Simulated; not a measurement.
# ScGa3 (Pm-3m): cell relaxations under several functionals in Python

Wanted for ScGa3 (Pm-3m): cell relaxations under several functionals.

Computed with the Python package of the program. The levels of theory stand in the script.

## (1) The system

Symmetry: Pm-3m, No. 221, cubic system. The conventional cell has a = 4.095 Å, b = 4.095 Å, c = 4.095 Å, α = 90.00°, β = 90.00°, γ = 90.00°. Sc (site symmetry m-3m) has 12 Ga at 2.90 Å as nearest neighbours. Ga (site symmetry 4/mmm) is surrounded by 4 Sc at 2.90 Å and 8 Ga at 2.90 Å.

No structure file is read: the coordinates are typed or built in the script.

## (2) Script

lattice_scga3.py

```python
# -*- coding: utf-8 -*-
"""Relaxed cell of ScGa3 under several functionals."""

import warnings

import dft as az
import numpy as np

K_DENSITY = 4.1
CUTOFF = 420
OCCUPATIONS = "fermi_dirac"
FORCE_TOL = 0.05

def edges_and_angles(cell):
    cell = np.asarray(cell)
    a, b, c = np.linalg.norm(cell, axis=1)
    cosines = cell[1] @ cell[2] / (b * c), cell[0] @ cell[2] / (a * c), cell[0] @ cell[1] / (a * b)
    return (a, b, c, *np.degrees(np.arccos(cosines)))

warnings.simplefilter("ignore", az.DeckWarning)

vectors = np.array([
    [4.095, 0.0, 0.0],
    [0.0, 4.095, 0.0],
    [0.0, 0.0, 4.095],
])
crystal = (
    az.Lattice.of(vectors)
    .atom("Sc", [0.0, 0.0, 0.0])
    .atom("Ga", [0.0, 0.5, 0.5])
    .atom("Ga", [0.5, 0.0, 0.5])
    .atom("Ga", [0.5, 0.5, 0.0])
)

job = crystal.calculation()
job = job.kpoints(density=K_DENSITY)
job = job.basis(CUTOFF)
job = job.occupations(OCCUPATIONS).relax(cell=True, force_tolerance=FORCE_TOL)

levels = [("pbesol", "none"), ("blyp", "d3bj"), ("pbesol", "d3bj")]
print("level            a       b       c    alpha   beta  gamma  V/atom  steps")
for name, dispersion in levels:
    seen = []
    run = job.functional(name, dispersion=dispersion).session().plan()
    res = run.execute(on_event=lambda e: seen.append(e) if e["event"] == "relax_step" else None)
    cell = res.lattice.cell_ang
    label = name if dispersion == "none" else f"{name}+{dispersion}"
    print("{:13s} {:7.4f} {:7.4f} {:7.4f} {:6.2f} {:6.2f} {:6.2f}".format(label, *edges_and_angles(cell)), f"{abs(np.linalg.det(cell)) / len(res.lattice.sites):7.3f} {len(seen):5d}")
```

## (3) The input behind the calls

The engine receives this input (first run):

```yaml
crystal:
  lattice:
    - [4.095, 0.0, 0.0]
    - [0.0, 4.095, 0.0]
    - [0.0, 0.0, 4.095]
  atoms:
    - { symbol: Sc, position: [0.0, 0.0, 0.0] }
    - { symbol: Ga, position: [0.0, 0.5, 0.5] }
    - { symbol: Ga, position: [0.5, 0.0, 0.5] }
    - { symbol: Ga, position: [0.5, 0.5, 0.0] }
basis:
  ecutwfc: 420.0
kpoints:
  mp_grid:
    kspacing: 0.24390243902439027
hamiltonian:
  xc: pbesol
  dispersion: none
scf:
  occupations:
    method: fermi_dirac
relax:
  f_tol: 0.05
  cell: {}
```

## (4) The run

Launch:

```sh
$ python lattice_scga3.py
```

Output:

```text
level            a       b       c    alpha   beta  gamma  V/atom  steps
pbesol         4.0479  4.0479  4.0479  90.00  90.00  90.00  16.582     5
blyp+d3bj      4.0485  4.0485  4.0485  90.00  90.00  90.00  16.589     5
pbesol+d3bj    3.9845  3.9845  3.9845  90.00  90.00  90.00  15.814     6
```

Run time: 2.4 min. Hardware: 1 thread of Intel Xeon at 2.50GHz (Skylake/Cascade Lake), shared host; peak memory 0.49 GiB.

## (5) Inputs of later runs

The engine's inputs for the other runs:

Run 2, against run 1:

```diff
@@ -17,2 +17,2 @@
-  xc: pbesol
-  dispersion: none
+  xc: blyp
+  dispersion: d3bj
```

Run 3, against run 1:

```diff
@@ -18 +18 @@
-  dispersion: none
+  dispersion: d3bj
```

Lines on the test bed's own set-up are left out of the output.

A comment line of the script is reworded here; the code is as run.

## (6) The runs side by side

One row for each of the 3 runs:

| run | functional | dispersion | energy (eV/atom) | final volume (Å³/atom) | SCF cycles in all | CPU time (s) |
| --- | --- | --- | --- | --- | --- | --- |
| 1 | pbesol | none | -3335.8023 | 16.58 | 31 | 22 |
| 2 | blyp | d3bj | -3381.3536 | 16.59 | 32 | 23 |
| 3 | pbesol | d3bj | -3336.2103 | 15.81 | 38 | 27 |

Energies are free energies F = E - TS of the smeared occupations. Totals under unlike functionals or potentials can't be compared directly.

## (7) How the relaxation of run 1 went

Relaxation path:

```csv
step,E - E(step 1) (eV/cell),largest force component (eV/Å),pressure (GPa),volume (Å³)
1,0.0000,0.0000,-2.57,68.67
2,-0.0161,0.0000,1.34,65.27
3,-0.0201,0.0000,-0.09,66.39
4,-0.0201,0.0000,0.00,66.33
5,-0.0194,0.0000,0.00,66.33
```

Step 1 is the start. Step 5 repeats the geometry before it on a plane-wave basis chosen anew for that cell, so its energy need not be comparable with the rows above.

|  | before | after | change |
| --- | --- | --- | --- |
| a (Å) | 4.095 | 4.048 | -1.2 % |
| b (Å) | 4.095 | 4.048 | -1.2 % |
| c (Å) | 4.095 | 4.048 | -1.2 % |
| volume (Å³/atom) | 17.17 | 16.58 | -3.4 % |
| shortest distance (Å) | 2.896 | 2.862 | -1.2 % |
| space group (0.01 Å) | Pm-3m | Pm-3m | same |

Forces and stress were held to the start's 48 operations: a distortion of lower symmetry was not tested.

## (8) The relaxation of run 3, step by step

Relaxation path:

| step | E - E(step 1) (eV/cell) | largest force component (eV/Å) | pressure (GPa) | volume (Å³) |
| --- | --- | --- | --- | --- |
| 1 | 0.0000 | 0.0000 | -6.21 | 68.67 |
| 2 | -0.0824 | 0.0000 | 4.31 | 60.66 |
| 3 | -0.1142 | 0.0000 | -0.64 | 63.70 |
| 4 | -0.1152 | 0.0000 | -0.05 | 63.29 |
| 5 | -0.1152 | 0.0000 | 0.00 | 63.26 |
| 6 | -0.1137 | 0.0000 | -0.01 | 63.26 |

Step 1 is the start. Step 6 repeats the geometry before it on a plane-wave basis chosen anew for that cell, so its energy need not be comparable with the rows above.

|  | before | after | change |
| --- | --- | --- | --- |
| a (Å) | 4.095 | 3.984 | -2.7 % |
| b (Å) | 4.095 | 3.984 | -2.7 % |
| c (Å) | 4.095 | 3.984 | -2.7 % |
| volume (Å³/atom) | 17.17 | 15.81 | -7.9 % |
| shortest distance (Å) | 2.896 | 2.817 | -2.7 % |
| space group (0.01 Å) | Pm-3m | Pm-3m | same |

The run keeps the 48 symmetry operations of the start, so it could not have lowered the symmetry.

## (9) Outcome

| quantity | value |
| --- | --- |
| runs compared | 3 |
| relaxed volume | 15.81 (pbesol d3bj) to 16.59 Å³/atom (blyp d3bj) |

What this shows: From smallest to largest: PBEsol+D3BJ (15.81 Å³ an atom, -7.9 % against the start), PBEsol (16.58 Å³ an atom, -3.4 % against the start) and BLYP+D3BJ (16.59 Å³ an atom, -3.4 % against the start). The spread is 4.9 % in volume. In run 1, the volume shrank by 3.4 % over 3 moves, and the space group stayed Pm-3m. In run 3, over 4 moves the cell shrank by 7.9 % in volume, and the space group stayed Pm-3m. Caveats:
- No spin polarisation was allowed.
- Forces vanish by symmetry, so the ions can't move, and the end may be a saddle.
- BLYP and dispersion corrections can be off by several per cent in the lattices of metals, and by several GPa in the pressure at a fixed cell.
- For a metal this k-point mesh is coarse: on a finer one energies can move by several to tens of meV an atom and pressures by half a GPa or more, differences at one mesh by less.
